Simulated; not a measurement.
**CHGe2 (quartet): inputs that go wrong**

4 inputs are run for CHGe2 (quartet) as typed; the log has to tell whether the result can be used and what must change.

The runs use an electronic-structure code, Gaussian basis; the settings change from run to run.

20 further runs of the same task are left out: 7 that didn't finish, 13 set aside as unsound or not needed. Runs told in other sessions of the task aren't counted.

### Step 1. What is computed

The geometry is a PBE0/def2-TZVP stationary point (not a proven minimum) of the parent state, kept for this charge and spin. No spin-orbit coupling is included. The filled d shell of Ge may be among the frozen orbitals whatever the setting's name suggests.

4 atoms, charge 0, spin multiplicity 4.

Atoms are counted from 1 here; the program's logs count them from 0.

Bond lengths: C1–Ge2 1.861 Å, C1–Ge3 1.861 Å, C1–H4 1.086 Å, Ge2–Ge3 2.631 Å. Angles: Ge2–C1–Ge3 90.0°, Ge2–C1–H4 135.0°, Ge3–C1–H4 135.0°, C1–Ge2–Ge3 45.0°, C1–Ge3–Ge2 45.0°.

### Step 2. Input 1

File in.yaml:

```yaml
crystal:
  periodic: [false, false, false]
  atoms:
    - {symbol: C, position_ang: [0.000000, -1.201572, 0.000000]}
    - {symbol: Ge, position_ang: [0.000000, 0.115210, 1.315666]}
    - {symbol: Ge, position_ang: [0.000000, 0.115210, -1.315666]}
    - {symbol: H, position_ang: [0.000000, -2.287859, 0.000000]}
basis:
  gaussian: {orbitals: cc-pVDZ}
magnetization: {spin_polarized: false, initial_magnetization: 3}
correlation: {method: mp2, frozen_orbitals: {C: 20}}
```

On the command line:

```sh
$ dft run in.yaml --threads 1 --pin off --events-out ev --progress --plain --max-ram 2393MiB
```

What it wrote:

```text
Functional definition: HF
  name "HF"
  cite "Fock, Z. Phys. 61, 126 (1930) doi:10.1007/BF01340294"
  parent pbe
  exchange = exact_x
  correlation = 0
Error: "frozen_orbitals" has no count for Ge
```

Run time: 0.06 s. Hardware: 1 thread of Intel Xeon at 2.80GHz, shared host.

**Diagnosis.** The run was refused. The frozen-orbital counts are incomplete or too large. Fix: leave frozen_orbitals out, or give each element a count that its core has.

### Step 3. Input 2

File in.yaml:

```yaml
crystal:
  periodic: [false, false, false]
  atoms:
    - {symbol: C, position_ang: [0.000000, -1.201572, 0.000000]}
    - {symbol: Ge, position_ang: [0.000000, 0.115210, 1.315666]}
    - {symbol: Ge, position_ang: [0.000000, 0.115210, -1.315666]}
    - {symbol: H, position_ang: [0.000000, -2.287859, 0.000000]}
basis:
  gaussian: {orbitals: STO-3G}
magnetization: {spin_polarized: false, initial_magnetization: 3}
correlation: {method: sc_nevpt2, electrons: outside_noble_gas, active_space: {window: {electrons: 5, orbitals: 5}, states: [{multiplicity: 4, weights: [1, 1, 1, 1, 1, 1, 1, 1, 1, 1, 1, 1, 1, 1, 1, 1, 1, 1, 1, 1, 1, 1, 1, 1, 1, 1, 1, 1, 1, 1]}]}}
```

Launched as before.

What it wrote:

```text
Functional definition: HF
  name "HF"
  cite "Fock, Z. Phys. 61, 126 (1930) doi:10.1007/BF01340294"
  parent pbe
  exchange = exact_x
  correlation = 0
578 factors; integrals over basis functions are off by at most 3.6e-8 eV
mean field evaluation 1: about -112688.6321 eV, gradient 7.3e0 eV
mean field evaluation 2: about -112688.6700 eV, gradient 7.2e0 eV
mean field evaluation 4: about -112688.9665 eV, gradient 2.3e0 eV
mean field evaluation 8: about -112688.9903 eV, gradient 1.1e-3 eV
mean field evaluation 16: about -112688.9903 eV, gradient 8.7e-4 eV
mean field evaluation 32: about -112689.3857 eV, gradient 1.5e-2 eV
mean field evaluation 64: about -112689.6873 eV, gradient 2.3e-5 eV
mean field evaluation 96: about -112689.0002 eV, gradient 3.6e-1 eV
mean field evaluation 128: about -112687.9301 eV, gradient 8.5e-1 eV
mean field evaluation 160: about -112689.6874 eV, gradient 9.6e-2 eV
mean field evaluation 192: about -112688.4292 eV, gradient 1.0e1 eV
mean field -112689.80443439 eV, -4141.2739290709 hartree, gradient 2.1e-6 eV, S^2 3.750000; 23 other end points of the search recorded, 0 dependent functions left out
mean field evaluation 224: about -112689.6554 eV, gradient 1.9e-2 eV
reference -112689.68733494 eV, -4141.2696257456 hartree; 37, 34 occupied and 5, 8 virtual orbitals, 578 factors
Error: 30 states are sought, and the space of determinants holds 24 states of this symmetry and spin
```

It took 9.5 s on 1 thread of Intel Xeon at 2.80GHz, shared host.

Diagnosis: The run stopped with an error. The list of states asked for (weights, spin or count) can't be met. Cure: mend what the message names.

### Step 4. Input 3

File in.yaml:

```yaml
crystal:
  periodic: [false, false, false]
  atoms:
    - {symbol: C, position_ang: [0.000000, -1.201572, 0.000000]}
    - {symbol: Ge, position_ang: [0.000000, 0.115210, 1.315666]}
    - {symbol: Ge, position_ang: [0.000000, 0.115210, -1.315666]}
    - {symbol: H, position_ang: [0.000000, -2.287859, 0.000000]}
basis:
  gaussian: {orbitals: aug-cc-pVTZ}
magnetization: {spin_polarized: false, initial_magnetization: 3}
correlation: {method: fci, electrons: all}
accuracy: high
```

The command is unchanged.

What it wrote:

```text
Functional definition: HF
  name "HF"
  cite "Fock, Z. Phys. 61, 126 (1930) doi:10.1007/BF01340294"
  parent pbe
  exchange = exact_x
  correlation = 0
2657 factors; integrals over basis functions are off by at most 4.7e-9 eV
mean field evaluation 1: about -113986.9516 eV, gradient 3.3e1 eV
mean field evaluation 2: about -113986.9593 eV, gradient 3.3e1 eV
mean field evaluation 4: about -113991.0623 eV, gradient 4.8e0 eV
mean field evaluation 8: about -113991.2742 eV, gradient 1.8e-1 eV
mean field evaluation 16: about -113991.2756 eV, gradient 2.2e-3 eV
mean field evaluation 32: about -113991.2756 eV, gradient 3.6e-7 eV
mean field evaluation 64: about -113991.6358 eV, gradient 2.7e-1 eV
Error: SIGTERM received: run cancelled behind 86 evaluations of the mean field
```

It took 79 s on 1 thread of Intel Xeon at 2.80GHz, shared host.

**Diagnosis.** The run was cut at its time limit. The job is too large for the time given. Cure: a smaller basis or space, or a lower level; a longer limit helps only where the log shows it near its end.

### Step 5. Input 4

File in.yaml:

```yaml
crystal:
  periodic: [false, false, false]
  atoms:
    - {symbol: C, position_ang: [0.050000, 0.165210, 1.315666]}
    - {symbol: Ge, position_ang: [0.000000, 0.115210, 1.315666]}
    - {symbol: Ge, position_ang: [0.000000, 0.115210, -1.315666]}
    - {symbol: H, position_ang: [0.000000, -2.287859, 0.000000]}
basis:
  gaussian: {orbitals: cc-pVDZ}
magnetization: {spin_polarized: true, initial_magnetization: 3}
correlation: {method: bccd_t, electrons: outside_noble_gas, diis_vectors: 4}
output: {forces: true}
```

The command is unchanged.

What it wrote:

```text
Functional definition: HF
  name "HF"
  cite "Fock, Z. Phys. 61, 126 (1930) doi:10.1007/BF01340294"
  parent pbe
  exchange = exact_x
  correlation = 0
831 factors; integrals over basis functions are off by at most 7.2e-4 eV
mean field evaluation 1: about -90337.4583 eV, gradient 9.2e1 eV
mean field evaluation 2: about -90337.6866 eV, gradient 9.2e1 eV
mean field evaluation 4: about -90347.8001 eV, gradient 3.2e0 eV
mean field evaluation 8: about -90347.9364 eV, gradient 4.5e-1 eV
mean field evaluation 16: about -90348.1519 eV, gradient 1.1e0 eV
mean field evaluation 32: about -90347.9728 eV, gradient 3.9e-1 eV
mean field evaluation 64: about -90348.1916 eV, gradient 3.7e-1 eV
mean field evaluation 96: about -90347.1555 eV, gradient 5.0e0 eV
mean field evaluation 128: about -90348.2117 eV, gradient 7.0e-1 eV
mean field evaluation 160: about -90343.9011 eV, gradient 1.6e1 eV
mean field evaluation 192: about -90348.0106 eV, gradient 7.2e-1 eV
mean field evaluation 224: about -90345.8095 eV, gradient 8.7e-3 eV
mean field evaluation 256: about -90345.9943 eV, gradient 2.1e-4 eV
mean field evaluation 288: about -90348.1299 eV, gradient 1.1e0 eV
mean field evaluation 320: about -90347.5826 eV, gradient 3.9e-2 eV
mean field evaluation 352: about -90347.9600 eV, gradient 1.2e0 eV
mean field evaluation 384: about -90347.6483 eV, gradient 4.6e-2 eV
mean field evaluation 416: about -90347.0026 eV, gradient 2.3e-1 eV
mean field evaluation 448: about -90346.5626 eV, gradient 2.7e-1 eV
mean field evaluation 480: about -90347.4118 eV, gradient 1.3e0 eV
mean field -90348.26467210 eV, -3320.2374864464 hartree, gradient 2.6e-6 eV, S^2 4.192875; 17 other end points of the search recorded, 0 dependent functions left out
determinant -90348.26467210 eV, -3320.2374864464 hartree, with singles and doubles -90352.96409337 eV, -3320.4101869926 hartree
determinant -90347.64855255 eV, -3320.2148444705 hartree, with singles and doubles -90351.87680238 eV, -3320.3702297857 hartree
determinant -90347.58269745 eV, -3320.2124243401 hartree, with singles and doubles -90352.42600474 eV, -3320.3904126002 hartree
determinant -90347.43383382 eV, -3320.2069537027 hartree, with singles and doubles -90352.35739525 eV, -3320.3878912481 hartree
determinant -90347.04311700 eV, -3320.1925951246 hartree, with singles and doubles -90351.35916022 eV, -3320.3512067871 hartree
determinant -90346.60434851 eV, -3320.1764706797 hartree, with singles and doubles -90351.25467684 eV, -3320.3473670938 hartree
determinant -90345.99434316 eV, -3320.1540533969 hartree, with singles and doubles -90350.33757000 eV, -3320.3136640390 hartree
determinant -90345.80955037 eV, -3320.1472623871 hartree, with singles and doubles -90350.20575869 eV, -3320.3088200629 hartree
determinant -90348.26467210 eV, -3320.2374864464 hartree, with singles and doubles -90352.97325428 eV, -3320.4105236500 hartree
determinant -90347.58269745 eV, -3320.2124243401 hartree, with singles and doubles -90352.42752814 eV, -3320.3904685843 hartree
29 core orbitals not correlated: weight in the atoms' cores, before any rotation towards them, 0.381 or more for the frozen orbitals, at most 0.059 for the correlated occupied ones
reference -90348.26467210 eV, -3320.2374864464 hartree; 8, 5 occupied and 36, 39 virtual orbitals, 831 factors
second order -3.84702250 eV of doubles, -0.00000000 eV of singles
cycle   1  -4.73620100 eV  change   -2.8e-2 eV  update   3.3e-2
cycle   2  -4.71858317 eV  change    1.8e-2 eV  update   1.4e-2
cycle   3  -4.70148575 eV  change    1.7e-2 eV  update   9.4e-3
cycle   4  -4.70028489 eV  change    1.2e-3 eV  update   6.0e-3
cycle   5  -4.70293252 eV  change   -2.6e-3 eV  update   3.1e-3
cycle   6  -4.70337761 eV  change   -4.5e-4 eV  update   1.5e-3
cycle   7  -4.70361228 eV  change   -2.3e-4 eV  update   9.4e-4
cycle   8  -4.70354916 eV  change    6.3e-5 eV  update   5.2e-4
cycle   9  -4.70361193 eV  change   -6.3e-5 eV  update   2.8e-4
cycle  10  -4.70366686 eV  change   -5.5e-5 eV  update   1.7e-4
cycle  11  -4.70374557 eV  change   -7.9e-5 eV  update   1.1e-4
cycle  12  -4.70375135 eV  change   -5.8e-6 eV  update   7.2e-5
cycle  13  -4.70373561 eV  change    1.6e-5 eV  update   5.1e-5
cycle  14  -4.70372581 eV  change    9.8e-6 eV  update   3.5e-5
cycle  15  -4.70373183 eV  change   -6.0e-6 eV  update   2.5e-5
cycle  16  -4.70374636 eV  change   -1.5e-5 eV  update   1.7e-5
cycle  17  -4.70375080 eV  change   -4.4e-6 eV  update   1.0e-5
cycle  18  -4.70374997 eV  change    8.4e-7 eV  update   6.9e-6
cycle  19  -4.70374811 eV  change    1.9e-6 eV  update   4.6e-6
cycle  20  -4.70374785 eV  change    2.6e-7 eV  update   3.3e-6
cycle  21  -4.70374876 eV  change   -9.1e-7 eV  update   2.4e-6
cycle  22  -4.70374984 eV  change   -1.1e-6 eV  update   1.8e-6
cycle  23  -4.70374987 eV  change   -3.0e-8 eV  update   1.2e-6
cycle  24  -4.70374949 eV  change    3.8e-7 eV  update   8.1e-7
cycle  25  -4.70374922 eV  change    2.6e-7 eV  update   5.2e-7
cycle  26  -4.70374912 eV  change    1.0e-7 eV  update   3.4e-7
perturbative correction -0.11893757 eV, -0.0043708750 hartree
the calculation of the forces begins
Error: SIGTERM received: run cancelled behind 503 evaluations of the mean field
```

Run time: 79 s. Hardware: 1 thread of Intel Xeon at 2.80GHz, shared host.

Diagnosis: The run was cut at its time limit. One atom lies on top of another. The shortest distance is 0.07 Å, against 1.09 Å in the geometry of step 1. Fix: restore its position.

### Step 6. Summary

```
input                   level                  ended                                                               cause    time
    1     MP2 on ROHF/cc-pVDZ                refused               the frozen-orbital counts are incomplete or too large  0.06 s
    2      NEVPT2(5,5)/STO-3G    stopped by an error  the list of states asked for (weights, spin or count) can't be met   9.5 s
    3         FCI/aug-cc-pVTZ  cut at its time limit                             the job is too large for the time given    79 s
    4  BCCD(T) on UHF/cc-pVDZ  cut at its time limit                                     one atom lies on top of another    79 s
```

1 refused, 1 stopped by an error, 2 cut at its time limit.
